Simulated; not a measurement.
# LaF: one candidate of a structure search, part 2 of 2

The task: take a trial cell of LaF to zero force and stress.

DFT PBE, scalar-relativistic, plane waves, PAW. Earlier steps stand in the parts before.

## 4. Relaxation on the finer mesh

The end of the coarse run is made exact in the group found at a tolerance of 0.06 Å and reduced to its primitive cell.

File input.yaml:

```yaml
crystal:
  lattice:
    - [0.0, 2.6706418972, 2.6706418972]
    - [2.6706418972, 0.0, 2.6706418972]
    - [2.6706418972, 2.6706418972, 0.0]
  atoms:
    - { symbol: La, position: [0.5, 0.5, 0.5] }
    - { symbol: F, position: [0.0, 0.0, 0.0] }
basis:
  ecutwfc: 420
kpoints:
  mp_grid: { grid: [18, 18, 18] }
hamiltonian:
  xc: pbe
scf:
  occupations: { method: gaussian, width: 0.1 }
output:
  forces: true
  stress: true
  eigenvalues: true
relax:
  adjacent_minimum: "off"
  f_tol: 0.01
  max_steps: 80
  cell: { stress_tol: 0.05 }
```

The run is started by

```sh
> dft run input.yaml --threads 1 --pin off --max-ram 2560MiB --backend cpu --events-out ev --progress --plain --runs-dir out
```

Log, shortened:

```text
Warning: RAYON_NUM_THREADS=1 ignored (pool sized by the plan → 1); use --threads N
[...]
Pseudopotentials: kind: paw
Pseudopotential: La, paw, valence charge 11, recommended cutoff 420 eV (normal), La.paw
Pseudopotential: F, paw, valence charge 7, recommended cutoff 420 eV (normal), F.paw
Functional definition: PBE
[...]
Crystal: 2 atoms, lattice volume = 38.096 Å³
Basis set: ecut = 420 eV, 725 PW (Γ), exchange–correlation on 54×54×54 points (8 copies of the dense FFT grid, shifted against one another)
Bands: 13, of which v1, the nominal top of the filled ones, is band 9 counted from 1 (8 counted from 0)
Symmetry: 48 space group operations
Space group: Fm-3m (ITA 225), of the structure as read, at distance tolerance 3.4e-5 Å
k-points: 195 of 5832
[...]
SCF iter   1: F=—  HF=-7060.425406 eV  |F-HF|=—  |Δ(HF+E_count)|=         —  Δρ=4.42e-3  dr2=6.70e-3  ethr=1.77e-3  ⟨swp⟩=4.0  Hψ=10743  notcnv=0
[...]
--- Stress (GPa, compression-positive) ---
       -0.035540      -0.000000      -0.000000
       -0.000000      -0.035540      -0.000000
       -0.000000      -0.000000      -0.035540
  P = ⅓ Tr σ = -0.0355 GPa (-0.355 kbar)
--- Band table (eV; the first three rows and the last of 195) ---
  k-point 0: bands = ["-19.7772", "-12.4150", "-2.8316", "-2.8316", "-2.8316", "6.0808", "6.0808", "6.0808", "12.4220", "14.2687", "14.2687", "14.2687", "14.5073"]
[...]
--- Relaxed structure (3 steps of the walk, 2 accepted, 1 SCFs on fresh bases) ---
  F+E_penalty+E_count = -7060.42634704 eV   max|allowed force component| = 2.892e-30 eV/Å   (the final SCF, on the basis selected at the relaxed cell)
  cell:  # Å, volume = 37.8233 Å³
    - [-3.248299670970938e-34, 2.6642600150154574, 2.6642600150154574]
    - [2.6642600150154574, -5.6049092361851485e-34, 2.6642600150154574]
    - [2.6642600150154574, 2.6642600150154574, -1.655995910691067e-34]
  atoms:
    - { symbol: La, position: [0.5, 0.5, 0.5] }
    - { symbol: F, position: [4.910566828372594e-48, -3.6295493948840914e-48, -7.643404019814734e-48] }
```

Wall time 14 s (1 thread of Intel Xeon 6975P-C (Granite Rapids), shared host); peak memory 0.46 GiB.

Relaxation path:

| step | E - E(step 1) (eV/cell) | largest force component (eV/Å) | pressure (GPa) | volume (Å³) |
| --- | --- | --- | --- | --- |
| 1 | 0.0000 | 0.0000 | -0.49 | 38.10 |
| 2 | -0.0011 | 0.0000 | 0.51 | 37.54 |
| 3 | -0.0010 | 0.0000 | 0.00 | 37.82 |
| 4 | -0.0004 | 0.0000 | -0.04 | 37.82 |

Step 1 is the start. Step 4 repeats the geometry before it on a plane-wave basis chosen anew for that cell, so its energy need not be comparable with the rows above. Step 2 was tried and not accepted. The walk judges its steps with a correction for the finite basis (Pulay term) that this column leaves out, so accepted steps can climb here and lower ones be refused.

Lengths and angles in the start's conventional setting:

|  | before | after | change |
| --- | --- | --- | --- |
| a (Å) | 5.341 | 5.329 | -0.2 % |
| b (Å) | 5.341 | 5.329 | -0.2 % |
| c (Å) | 5.341 | 5.329 | -0.2 % |
| volume (Å³/atom) | 19.05 | 18.91 | -0.7 % |
| shortest distance (Å) | 2.671 | 2.664 | -0.2 % |
| space group (0.01 Å) | Fm-3m | Fm-3m | same |

Forces and stress were held to the start's 48 operations: a distortion of lower symmetry was not tested.

## 5. Changed: ecutwfc 550 eV, xc rpbe

File input.yaml:

```yaml
crystal:
  lattice:
    - [0.0, 2.664260015, 2.664260015]
    - [2.664260015, 0.0, 2.664260015]
    - [2.664260015, 2.664260015, 0.0]
  atoms:
    - { symbol: La, position: [0.5, 0.5, 0.5] }
    - { symbol: F, position: [0.0, 0.0, 0.0] }
basis:
  ecutwfc: "550 eV"
kpoints:
  mp_grid: { grid: [18, 18, 18] }
hamiltonian:
  xc: rpbe
scf:
  occupations: { method: gaussian, width: 0.1 }
output:
  forces: true
  eigenvalues: true
  stress: true
```

The run is started by

```sh
> dft run input.yaml --threads 1 --pin off --max-ram 2560MiB --backend cpu --events-out ev --progress --plain --runs-dir out
```

Log, shortened:

```text
Warning: RAYON_NUM_THREADS=1 ignored (pool sized by the plan → 1); use --threads N
[...]
[... 3 set-up lines as earlier in the session ...]
Functional definition: RPBE
[...]
Crystal: 2 atoms, lattice volume = 37.823 Å³
Basis set: ecut = 550 eV, 1067 PW (Γ), exchange–correlation on 60×60×60 points (8 copies of the dense FFT grid, shifted against one another)
Bands: 13, of which v1, the nominal top of the filled ones, is band 9 counted from 1 (8 counted from 0)
[... 2 set-up lines as earlier in the session ...]
k-points: 195 of 5832
[...]
SCF iter   1: F=—  HF=-7071.980380 eV  |F-HF|=—  |Δ(HF+E_count)|=         —  Δρ=4.88e-3  dr2=6.48e-3  ethr=1.77e-3  ⟨swp⟩=4.2  Hψ=11178  notcnv=0
[...]
SCF iter   6: F=-7071.983182 eV  HF=-7071.983182 eV  |F-HF|=3.02e-8  |Δ(HF+E_count)|=   1.19e-6  Δρ=1.26e-5  dr2=4.20e-8  ethr=5.56e-10  ⟨swp⟩=4.7  Hψ=13625  notcnv=0
[...]
SCF converged after 6 iterations
Free energy (F): -7071.983182 eV
[...]
E sigma→0 (E₀):  -7071.980522 eV
Entropy (-TS):   -0.005319 eV (-2.660 meV/atom)
Fermi energy:    13.759718 eV
[...]
--- Forces (eV/Å), atoms counted from 1 ---
  atom   1  La     0.00000000    -0.00000000     0.00000000
  atom   2  F     -0.00000000    -0.00000000    -0.00000000
[...]
--- Stress (GPa, compression-positive) ---
        2.813582      -0.000000       0.000000
        0.000000       2.813582       0.000000
        0.000000       0.000000       2.813582
  P = ⅓ Tr σ = 2.8136 GPa (28.136 kbar)
--- Band table (eV; the first three rows and the last of 195) ---
  k-point 0: bands = ["-19.6823", "-12.3934", "-2.7550", "-2.7550", "-2.7550", "6.2301", "6.2301", "6.2301", "12.5873", "14.3991", "14.3991", "14.3991", "14.6139"]
[...]
```

Run time: 3.8 s. Hardware: 1 thread of Intel Xeon 6975P-C (Granite Rapids), shared host; peak memory 0.48 GiB.

| run | ending | energy change | pressure (GPa) | gap (eV) | force (eV/Å) | cycles | time |
| --- | --- | --- | --- | --- | --- | --- | --- |
| step 4 | converged | - | 0.0 | 0.00 | 0.00 | - | 14 s |
| variant | converged | not comparable | 2.8 | 0.00 | 0.00 | 6 | 3.8 s |

After a change of functional the difference of the totals has no physical meaning; the pressure goes from 0.0 to 2.8 GPa. The cutoff changed too.

## 6. Summary of results

This closing draws on all 2 parts. Changes of volume or cell count from the first structure of part 1.

| quantity | value |
| --- | --- |
| symmetry at the end (tolerance 0.05 Å) | space group Fm-3m (No. 225) |
| conventional cell | a = 5.329 Å, b = 5.329 Å, c = 5.329 Å, α = 90.00°, β = 90.00°, γ = 90.00° |
| volume | 18.91 Å³/atom |
| energy over the elements (uncorrected; H, N, O, F and Cl as molecules) | -2.37 eV/atom |
| gap on the mesh | none (metal) |

In words: The space group Fm-3m (No. 225) is kept, and the volume per atom grows by 9.8 % from the first guess. It lies below the elements, which doesn't yet make it stable: competing phases were not computed in this session. No finished test with a distortion of lower symmetry is shown, so the end may be a saddle point. These runs have no spin-orbit coupling; with La it would split and shift bands.
